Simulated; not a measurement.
# HfS3: the cost of one run

Program: an electronic-structure code. Level of theory: DFT PBE, scalar-relativistic, plane waves, PAW. These are calculated values, not measurements.

**1. The structure to begin with**

The structure is monoclinic, space group P2_1/m (No. 11). The conventional cell has a = 5.134 Å, b = 3.599 Å, c = 9.169 Å, α = 90.00°, β = 97.56°, γ = 90.00°. Hf (site symmetry m) has 8 S at 2.58 to 2.72 Å as nearest neighbours. S (site symmetry m) is surrounded by 1 S at 2.07 Å and 2 Hf at 2.59 Å. S (site symmetry m) is surrounded by 4 Hf at 2.58 to 2.72 Å.

As a file:

```
CELL_PARAMETERS angstrom
-3.92813 3.59888 -9.08945
-6.33989 3.59888 9.08945
10.26802 7.19777 0.00000
ATOMIC_POSITIONS crystal
Hf 0.79042 0.44178 0.25890
Hf 0.29042 0.94178 0.25890
Hf 0.04042 0.69178 0.50890
Hf 0.54042 0.19178 0.50890
Hf 0.29042 0.94178 0.75890
Hf 0.79042 0.44178 0.75890
Hf 0.54042 0.19178 0.00890
Hf 0.04042 0.69178 0.00890
Hf 0.70958 0.05822 0.24110
Hf 0.20958 0.55822 0.24110
Hf 0.95958 0.30822 0.49110
Hf 0.45958 0.80822 0.49110
Hf 0.20958 0.55822 0.74110
Hf 0.70958 0.05822 0.74110
Hf 0.45958 0.80822 0.99110
Hf 0.95958 0.30822 0.99110
S 0.87948 0.05766 0.40643
S 0.37948 0.55766 0.40643
S 0.12948 0.30766 0.65643
S 0.62948 0.80766 0.65643
S 0.37948 0.55766 0.90643
S 0.87948 0.05766 0.90643
S 0.62948 0.80766 0.15643
S 0.12948 0.30766 0.15643
S 0.62052 0.44234 0.09357
S 0.12052 0.94234 0.09357
S 0.87052 0.69234 0.34357
S 0.37052 0.19234 0.34357
S 0.12052 0.94234 0.59357
S 0.62052 0.44234 0.59357
S 0.37052 0.19234 0.84357
S 0.87052 0.69234 0.84357
S 0.77902 0.22712 0.12193
S 0.27902 0.72712 0.12193
S 0.02902 0.47712 0.37193
S 0.52903 0.97712 0.37193
S 0.27903 0.72712 0.62193
S 0.77902 0.22712 0.62193
S 0.52902 0.97712 0.87193
S 0.02902 0.47712 0.87193
S 0.72097 0.27288 0.37807
S 0.22098 0.77288 0.37807
S 0.97098 0.52288 0.62807
S 0.47097 0.02288 0.62807
S 0.22098 0.77288 0.87807
S 0.72098 0.27288 0.87807
S 0.47098 0.02288 0.12807
S 0.97098 0.52288 0.12807
S 0.51974 0.34169 0.19429
S 0.01973 0.84169 0.19429
S 0.76974 0.59169 0.44429
S 0.26974 0.09169 0.44429
S 0.01973 0.84169 0.69429
S 0.51973 0.34169 0.69429
S 0.26974 0.09169 0.94429
S 0.76973 0.59169 0.94429
S 0.98027 0.15831 0.30571
S 0.48027 0.65831 0.30571
S 0.23026 0.40831 0.55571
S 0.73026 0.90831 0.55571
S 0.48026 0.65831 0.80571
S 0.98027 0.15831 0.80571
S 0.73026 0.90831 0.05571
S 0.23027 0.40831 0.05571
```

The runs take a perfect supercell of 64 atoms; the defect goes to fractional position (0.879, 0.058, 0.406).

**2. The perfect supercell**

Input file input.yaml:

```yaml
crystal:
  lattice:
    - [-3.92813, 3.598884, -9.089454]
    - [-6.339893, 3.598884, 9.089454]
    - [10.268024, 7.197769, 0.0]
  atoms:
    - { symbol: Hf, position: [0.790424, 0.441784, 0.258896] }
    - { symbol: Hf, position: [0.290424, 0.941784, 0.258896] }
    - { symbol: Hf, position: [0.040424, 0.691784, 0.508896] }
    - { symbol: Hf, position: [0.540424, 0.191784, 0.508896] }
    - { symbol: Hf, position: [0.290424, 0.941784, 0.758896] }
    - { symbol: Hf, position: [0.790424, 0.441784, 0.758896] }
    - { symbol: Hf, position: [0.540424, 0.191784, 0.008896] }
    - { symbol: Hf, position: [0.040424, 0.691784, 0.008896] }
    - { symbol: Hf, position: [0.709576, 0.058216, 0.241104] }
    - { symbol: Hf, position: [0.209576, 0.558216, 0.241104] }
    - { symbol: Hf, position: [0.959576, 0.308216, 0.491104] }
    - { symbol: Hf, position: [0.459576, 0.808216, 0.491104] }
    - { symbol: Hf, position: [0.209576, 0.558216, 0.741104] }
    - { symbol: Hf, position: [0.709576, 0.058216, 0.741104] }
    - { symbol: Hf, position: [0.459576, 0.808216, 0.991104] }
    - { symbol: Hf, position: [0.959576, 0.308216, 0.991104] }
    - { symbol: S, position: [0.879475, 0.05766, 0.406432] }
    - { symbol: S, position: [0.379475, 0.55766, 0.406432] }
    - { symbol: S, position: [0.129475, 0.30766, 0.656432] }
    - { symbol: S, position: [0.629475, 0.80766, 0.656432] }
    - { symbol: S, position: [0.379475, 0.55766, 0.906432] }
    - { symbol: S, position: [0.879475, 0.05766, 0.906432] }
    - { symbol: S, position: [0.629475, 0.80766, 0.156432] }
    - { symbol: S, position: [0.129475, 0.30766, 0.156432] }
    - { symbol: S, position: [0.620525, 0.44234, 0.093568] }
    - { symbol: S, position: [0.120525, 0.94234, 0.093568] }
    - { symbol: S, position: [0.870525, 0.69234, 0.343568] }
    - { symbol: S, position: [0.370525, 0.19234, 0.343568] }
    - { symbol: S, position: [0.120525, 0.94234, 0.593568] }
    - { symbol: S, position: [0.620525, 0.44234, 0.593568] }
    - { symbol: S, position: [0.370525, 0.19234, 0.843568] }
    - { symbol: S, position: [0.870525, 0.69234, 0.843568] }
    - { symbol: S, position: [0.779025, 0.227123, 0.121926] }
    - { symbol: S, position: [0.279025, 0.727123, 0.121926] }
    - { symbol: S, position: [0.029025, 0.477123, 0.371926] }
    - { symbol: S, position: [0.529025, 0.977123, 0.371926] }
    - { symbol: S, position: [0.279025, 0.727123, 0.621926] }
    - { symbol: S, position: [0.779025, 0.227123, 0.621926] }
    - { symbol: S, position: [0.529025, 0.977123, 0.871926] }
    - { symbol: S, position: [0.029025, 0.477123, 0.871926] }
    - { symbol: S, position: [0.720975, 0.272877, 0.378074] }
    - { symbol: S, position: [0.220975, 0.772877, 0.378074] }
    - { symbol: S, position: [0.970975, 0.522877, 0.628074] }
    - { symbol: S, position: [0.470975, 0.022877, 0.628074] }
    - { symbol: S, position: [0.220975, 0.772877, 0.878074] }
    - { symbol: S, position: [0.720975, 0.272877, 0.878074] }
    - { symbol: S, position: [0.470975, 0.022877, 0.128074] }
    - { symbol: S, position: [0.970975, 0.522877, 0.128074] }
    - { symbol: S, position: [0.519735, 0.341687, 0.194289] }
    - { symbol: S, position: [0.019735, 0.841687, 0.194289] }
    - { symbol: S, position: [0.769735, 0.591687, 0.444289] }
    - { symbol: S, position: [0.269735, 0.091687, 0.444289] }
    - { symbol: S, position: [0.019735, 0.841687, 0.694289] }
    - { symbol: S, position: [0.519735, 0.341687, 0.694289] }
    - { symbol: S, position: [0.269735, 0.091687, 0.944289] }
    - { symbol: S, position: [0.769735, 0.591687, 0.944289] }
    - { symbol: S, position: [0.980265, 0.158313, 0.305711] }
    - { symbol: S, position: [0.480265, 0.658313, 0.305711] }
    - { symbol: S, position: [0.230265, 0.408313, 0.555711] }
    - { symbol: S, position: [0.730265, 0.908313, 0.555711] }
    - { symbol: S, position: [0.480265, 0.658313, 0.805711] }
    - { symbol: S, position: [0.980265, 0.158313, 0.805711] }
    - { symbol: S, position: [0.730265, 0.908313, 0.055711] }
    - { symbol: S, position: [0.230265, 0.408313, 0.055711] }
basis:
  ecutwfc: 420
  fft_grid_basis: typed
kpoints:
  mp_grid: { grid: [1, 1, 1] }
hamiltonian:
  xc: pbe
  pseudopotentials: { kind: paw }
scf:
  occupations: { method: gaussian, width: 0.05 }
output:
  forces: true
  stress: false
  eigenvalues: true
  bader: false
  write_density: true
  volumetric_format: npy
```

Run with:

```console
> dft run input.yaml --threads 8 --pin off --max-ram 16384MiB --backend cpu --events-out ev --progress --plain --runs-dir out
```

**Question.** How long does this run take on 8 threads of Arm Neoverse V1, shared host, and how much memory does it need?

About 9.4 s, with a peak of 1.9 GiB.
